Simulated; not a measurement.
**GeAsH₄ (doublet): geometry optimisation**

Where does this start of GeAsH₄ (doublet) end when it is relaxed?

Program: an electronic-structure code, Gaussian basis. Level of theory: UKS PBE0/def2-TZVP. These are calculated values, not measurements.

## (1) Starting geometry

6 atoms, charge 0, spin multiplicity 2.

Atoms are counted from 1 here; the program's logs count them from 0.

Bond lengths: Ge1–As2 2.356 Å, Ge1–H3 1.505 Å, Ge1–H4 1.510 Å, Ge1–H5 1.510 Å, As2–H6 1.509 Å. Angles: As2–Ge1–H3 116.6°, As2–Ge1–H4 114.1°, As2–Ge1–H5 114.2°, H3–Ge1–H4 103.8°, H3–Ge1–H5 103.8°, H4–Ge1–H5 102.8°, Ge1–As2–H6 91.4°.

The start was built by rule and, where that kept it together, relaxed with GFN2-xTB. Sticks and bond lists go by distance. No spin-orbit coupling is included. 

## (2) Relaxation

Input file in.yaml:

```yaml
crystal:
  periodic: [false, false, false]
  atoms:
    - {symbol: Ge, position_ang: [-1.163240, 0.098826, -0.002914]}
    - {symbol: As, position_ang: [1.182145, -0.119701, 0.003449]}
    - {symbol: H, position_ang: [-1.709530, 1.501458, 0.000208]}
    - {symbol: H, position_ang: [-1.845724, -0.555479, 1.174326]}
    - {symbol: H, position_ang: [-1.843118, -0.549227, -1.185506]}
    - {symbol: H, position_ang: [1.359953, 1.378597, -0.035432]}
basis:
  gaussian: {orbitals: def2-TZVP}
magnetization: {spin_polarized: true, initial_magnetization: 1}
hamiltonian: {xc: pbe0}
relax: {f_tol: 0.004, max_steps: 80}
```

The run is started by

```bash
$ dft run in.yaml --threads 1 --pin off --events-out ev --progress --plain --max-ram 2176MiB
```

The log of the run (excerpt; [...] marks lines left out):

```text
Functional definition: PBE0
  name "PBE0"
  cite "Adamo & Barone, J. Chem. Phys. 110, 6158 (1999) doi:10.1063/1.478522"
  cite "Perdew, Burke & Ernzerhof, Phys. Rev. Lett. 77, 3865 (1996) doi:10.1103/PhysRevLett.77.3865"
  parent pbe
[...]
893 factors; integrals over basis functions are off by at most 3.2e-4 eV
[...]
mean field -117409.36543882 eV, -4314.7145969506 hartree, gradient 1.7e-5 eV, S^2 0.754830; 0 other end points of the search recorded, 0 dependent functions left out
[...]
reference -117409.36546651 eV, -4314.7145979681 hartree; 35, 34 occupied and 85, 86 virtual orbitals, 893 factors
relax step   1: F+E_penalty+E_count = -117409.36543882 eV  Δ(F+E_penalty+E_count) = +0.000e0 eV  max|allowed force component| = 7.173e-1 eV/Å  Δτ_max = 0.0000 Å  (30 SCF iters, accepted)
[...]
relax step   6: F+E_penalty+E_count = -117409.47614157 eV  Δ(F+E_penalty+E_count) = -4.452e-6 eV  max|allowed force component| = 2.634e-3 eV/Å  Δτ_max = 0.0007 Å  (23 SCF iters, accepted)
[...]
relax step  11: F+E_penalty+E_count = -117409.48436387 eV  Δ(F+E_penalty+E_count) = -7.766e-3 eV  max|allowed force component| = 6.386e-2 eV/Å  Δτ_max = 0.2000 Å  (33 SCF iters, accepted)
[...]
relax step  16: F+E_penalty+E_count = -117409.47794799 eV  Δ(F+E_penalty+E_count) = +2.206e-2 eV  max|allowed force component| = 4.821e-1 eV/Å  Δτ_max = 0.1421 Å  (33 SCF iters, rejected (line search))
[...]
relax step  20: F+E_penalty+E_count = -117409.50269766 eV  Δ(F+E_penalty+E_count) = -1.186e-5 eV  max|allowed force component| = 2.470e-2 eV/Å  Δτ_max = 0.0487 Å  (37 SCF iters, accepted)
[...]
relax step  21: F+E_penalty+E_count = -117409.50298651 eV  Δ(F+E_penalty+E_count) = -2.888e-4 eV  max|allowed force component| = 1.628e-3 eV/Å  Δτ_max = 0.0154 Å  (28 SCF iters, accepted)
893 factors; integrals over basis functions are off by at most 3.4e-4 eV
[...]
mean field -117409.50298651 eV, -4314.7196517347 hartree, gradient 1.3e-5 eV, S^2 0.754979; 1 other end points of the search recorded, 0 dependent functions left out
[...]
reference -117409.50301429 eV, -4314.7196527555 hartree; 35, 34 occupied and 85, 86 virtual orbitals, 893 factors
Total energy: -117409.50301429 eV, -4314.7196527555 hartree
Atom 0 at    -1.242463     0.140004     0.094064 Å, force    -0.000525     0.000073     0.000019 eV/Å
Atom 1 at     1.146544     0.102511     0.483906 Å, force    -0.001011    -0.000124    -0.000126 eV/Å
Atom 2 at    -1.794692     1.567283     0.258361 Å, force    -0.000587    -0.000494    -0.000091 eV/Å
Atom 3 at    -1.930527    -0.782556     1.113188 Å, force     0.000783     0.000228    -0.000309 eV/Å
Atom 4 at    -1.566443    -0.354401    -1.327110 Å, force    -0.000288     0.000168     0.000617 eV/Å
Atom 5 at     1.368067     1.081633    -0.668277 Å, force     0.001628     0.000149    -0.000110 eV/Å
Dipole moment:    -0.046198     0.034155    -0.048025 e Å
```

Wall time 5.3 min (1 thread of Arm Neoverse N1, shared host); peak memory 0.35 GiB.

The steps of the relaxation: (the energy doesn't fall at every step)

```
step  energy from step 1 (eV)  largest force component (eV/Å)
   1                   0.0000                          0.7173
   2                  -0.1033                          0.1433
   3                  -0.1100                          0.0641
   4                  -0.1106                          0.0180
   5                  -0.1107                          0.0040
   6                  -0.1107                          0.0026
   7                  -0.1107                          0.0074
   8                  -0.1107                          0.0181
   9                  -0.1109                          0.0910
  10                  -0.1112                          0.0878
  11                  -0.1189                          0.0639
  12                  -0.1115                          0.2052
  13                  -0.1219                          0.0666
  14                  -0.1261                          0.2005
  15                  -0.1346                          0.0218
  16                  -0.1125                          0.4821
  17                  -0.1367                          0.0146
  18                  -0.1362                          0.1117
  19                  -0.1372                          0.0192
  20                  -0.1373                          0.0247
  21                  -0.1375                          0.0016
```

The force was under the threshold of 0.004 eV/Å already at step 5, but the program went on to step 21.

Bond lengths before and after, largest changes first:

```csv
bond,before (Å),after (Å),change (Å)
Ge1–As2,2.356,2.421,+0.065
Ge1–H3,1.505,1.539,+0.034
Ge1–H5,1.510,1.539,+0.029
Ge1–H4,1.510,1.537,+0.027
As2–H6,1.509,1.528,+0.019
```

Mulliken charges at the end point, from the report:

| atom | value (e) |
| --- | --- |
| Ge1 | 0.07 |
| As2 | -0.19 |
| H3 | 0.02 |
| H4 | 0.01 |
| H5 | 0.02 |
| H6 | 0.07 |

At the end: Bond lengths: Ge1–As2 2.421 Å, Ge1–H3 1.539 Å, Ge1–H4 1.537 Å, Ge1–H5 1.539 Å, As2–H6 1.528 Å. Angles: As2–Ge1–H3 110.6°, As2–Ge1–H4 109.0°, As2–Ge1–H5 110.6°, H3–Ge1–H4 109.0°, H3–Ge1–H5 108.7°, H4–Ge1–H5 109.0°, Ge1–As2–H6 90.7°.

## (3) Outcome

| quantity | value |
| --- | --- |
| steps | 21 |
| energy gained | 0.138 eV |
| shift from the start (rms) | 0.421 Å |
| total energy | -117409.5030 eV |
| dipole moment | 0.36 D |
| ⟨S²⟩ | 0.755 |

What this shows: The bonds of the start are those of the end. Ge1–As2 went from 2.356 to 2.421 Å. No vibrations were run, so this is a stationary point, not a proven minimum, and this spin need not be the ground state's.
